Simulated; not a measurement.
Debugging a projected density of states of Rb2CuAsF6, space group Fm-3m (Python API).

`rb2cuasf6.py`
```python
import sys

import dft as az
import numpy as np

DISPERSION = "d3bjatm"
CUTOFF = 80
MESH = (4, 4, 4)
FILLING = "methfessel_paxton"
SIGMA = 0.02
MAX_ITERATIONS = 50


def main() -> None:
    lattice = az.Lattice.of(
        (0.0, 4.346781, 4.346781),
        (4.346781, 0.0, 4.346781),
        (4.346781, 4.346781, 0.0),
    )
    sites = [
        ("Rb", (0.75, 0.75, 0.75)),
        ("Rb", (0.25, 0.25, 0.25)),
        ("Cu", (0.5, 0.5, 0.5)),
        ("As", (0.0, 0.0, 0.0)),
        ("F", (0.758714, 0.241286, 0.241286)),
        ("F", (0.241286, 0.241286, 0.758714)),
        ("F", (0.241286, 0.758714, 0.758714)),
        ("F", (0.241286, 0.758714, 0.241286)),
        ("F", (0.758714, 0.241286, 0.758714)),
        ("F", (0.758714, 0.758714, 0.241286)),
    ]
    cell = az.Crystal(lattice=lattice)
    for symbol, position in sites:
        cell = cell.atom(symbol, position)

    base = (
        cell.calculation()
        .functional(az.Functional.PBESOL, dispersion=DISPERSION)
        .basis(CUTOFF)
        .kpoints(mesh=MESH)
        .occupations(FILLING, width=SIGMA)
        .scf(max_iterations=MAX_ITERATIONS)
        .density_of_states(projected=True, method="smearing", broadening_width=0.15, energy_step=0.1)
    )
    try:
        out = base.run(threads=1)
    except az.NonConvergedError as error:
        sys.exit(f"no convergence: {error}")
    except az.RefusalError as error:
        sys.exit(f"input refused: {error}")
    data = out.report

    dos = out.density_of_states()
    energy = np.asarray(dos.energies_ev) - dos.fermi_ev
    curves = {}
    for site in out.projected_density_of_states().sites:
        for shell in site.shells:
            weight = sum(np.sum(curve.g_bin_mean_per_ev, axis=0) for curve in shell.curves)
            name = f"{site.species} {shell.label}"
            curves[name] = curves.get(name, 0) + weight

    print("E-EF   " + " ".join(f"{name:>8s}" for name in curves))
    for e in np.arange(-6, 6 + 0.1, 1.0):
        print(f"{e:5.1f}  " + " ".join(f"{np.interp(e, energy, g):8.3f}" for g in curves.values()))


if __name__ == "__main__":
    main()
```

```console
$ python rb2cuasf6.py
DeckWarning: basis.ecutwfc = 80 eV is below the records' recommended 420 eV, and the density's cutoff is lower with it unless basis.ecutrho_ratio is high enough to keep the records' density cutoff: compare with a run at a higher cutoff
DeckWarning: basis.ecutrho_ratio 4 (ecutrho = 320 eV, dense FFT grid 18×18×18): the grid does not resolve the core-correction charge of As (measure 0.86 e/Å^2.5), F (0.56), Rb (0.41), Cu (0.38); warned from 0.08. The energy and each atom's force then go with [...]
E-EF      Rb 4S    Rb 5S    Rb 4P    Cu 3S    Cu 4S    Cu 3P    Cu 3D    As 4S    As 4P    As 3D     F 2S     F 2P
 -6.0     0.001    0.020    5.327    0.000    0.095    0.000    0.069    0.001    0.484    0.042    0.015    1.942
 -5.0     0.003    0.069    6.557    0.001    0.118    0.004    0.135    0.008    0.781    0.020    0.041    1.555
 -4.0     0.003    0.058    0.321    0.000    0.067    0.005    0.163    0.017    0.204    0.123    0.013    4.602
 -3.0     0.000    0.029    0.795    0.000    0.000    0.007    0.089    0.002    0.062    0.051    0.005    6.761
 -2.0     0.006    0.076    0.578    0.001    0.127    0.005    0.079    0.027    0.299    0.022    0.032    5.312
 -1.0     0.001    0.039    0.307    0.000    0.049    0.007    0.064    0.001    0.195    0.017    0.012    6.214
  0.0     0.000    0.002    0.096    0.000    0.012    0.010    0.058    0.001    0.489    0.001    0.017    1.303
  1.0     0.002    0.004    0.169    0.000    0.001    0.004    0.050    0.000    2.152    0.007    0.075    3.601
  2.0     0.000    0.005    0.002    0.000    0.017    0.000    0.001    0.001    0.066    0.000    0.002    0.134
  3.0     0.000    0.000    0.000    0.000    0.000    0.000    0.000    0.000    0.000    0.000    0.000    0.000
  4.0     0.000    0.005    0.002    0.002    0.186    0.000    0.012    0.001    0.242    0.000    0.005    0.646
  5.0     0.000    0.000    0.000    0.000    0.000    0.000    0.000    0.000    0.000    0.000    0.000    0.000
  6.0     0.000    0.003    0.000    0.001    0.071    0.000    0.008    0.000    0.070    0.000    0.000    0.211
```
(Warnings from the package without file and line, shortened.)

No error stopped it. What is wrong with the input all the same?

The fault: the plane-wave cutoff is far below what the potentials need. The change:

```diff
--- before
+++ after
@@ -6,3 +6,2 @@
 DISPERSION = "d3bjatm"
-CUTOFF = 80
 MESH = (4, 4, 4)
@@ -11,2 +10,3 @@
 MAX_ITERATIONS = 50
+N_EMPTY = 26
 
@@ -38,3 +38,3 @@
         .functional(az.Functional.PBESOL, dispersion=DISPERSION)
-        .basis(CUTOFF)
+        .basis(41 * az.Ry)
         .kpoints(mesh=MESH)
@@ -42,2 +42,3 @@
         .scf(max_iterations=MAX_ITERATIONS)
+        .scf(extra_bands=N_EMPTY)
         .density_of_states(projected=True, method="smearing", broadening_width=0.15, energy_step=0.1)
```

After the fix:

```console
$ python rb2cuasf6.py
E-EF      Rb 4S    Rb 5S    Rb 4P    Cu 3S    Cu 4S    Cu 3P    Cu 3D    As 4S    As 4P    As 3D     F 2S     F 2P
 -6.0     0.005    0.096    0.277    0.000    0.020    0.000    0.140    0.005    0.017    0.001    0.016   13.259
 -5.0     0.000    0.000    0.001    0.000    0.000    0.000    0.001    0.000    0.001    0.000    0.000    1.881
 -4.0     0.001    0.028    0.002    0.000    0.084    0.000    0.026    0.307    0.003    0.000    0.036    0.818
 -3.0     0.000    0.000    0.000    0.000    0.000    0.000    0.000    0.000    0.000    0.000    0.000    0.000
 -2.0     0.000    0.000    0.000    0.000    0.000    0.000    0.000    0.000    0.000    0.000    0.000    0.000
 -1.0     0.000    0.003    0.002    0.000    0.015    0.000    7.915    0.011    0.300    0.000    0.109    0.333
  0.0     0.000    0.000    0.000    0.000    0.000    0.000    0.000    0.000    0.000    0.000    0.000    0.000
  1.0     0.016    0.186    0.032    0.000    1.122    0.000    0.063    0.030    1.909    0.000    0.337    0.535
  2.0     0.004    0.143    0.014    0.000    0.003    0.001    0.088    0.004    4.031    0.000    0.249    1.365
  3.0     0.002    0.103    0.002    0.000    0.048    0.000    0.000    0.015    0.044    0.000    0.015    0.039
  4.0     0.000    0.108    0.003    0.000    0.254    0.000    0.002    0.009    0.237    0.000    0.013    0.182
  5.0     0.002    0.484    0.002    0.001    0.327    0.000    0.000    0.005    0.079    0.000    0.010    0.113
  6.0     0.001    0.150    0.001    0.000    0.004    0.000    0.001    0.000    0.045    0.000    0.003    0.101
```

What to keep in mind:
- No spin polarisation was allowed.
- Semilocal gaps usually lie well under measured ones.
- The empty d shell of the heavier alkali and alkaline-earth atoms, which makes much of a conduction band, may have no channel.
- In a crystal with a gap the Fermi level's place inside it depends on smearing and mesh.
- The crystal has a gap of about 1.02 eV on the mesh; any density of states at or just above the Fermi level is the tail of the broadening.
- Without a Hubbard U or exact exchange, semilocal functionals often make such 3d compounds metallic or too weakly gapped.
- The structure comes from a database of computed cells and needn't be a stable or known phase.
- Curves are summed over the cell's atoms. Only shells that the potentials hold have channels, so projections don't add up to the total, least of all where a shell is missing (p of most metals); heights and places of peaks move with the mesh.
- The density of states is complete only as far up as bands were computed.
- Wall time of the script: 7.4 s on 1 thread of Intel(R) Xeon(R) Platinum 8488C (Sapphire Rapids) (shared host), peak memory 0.61 GiB.

(Lines on the test bed's own set-up are left out of the output.)
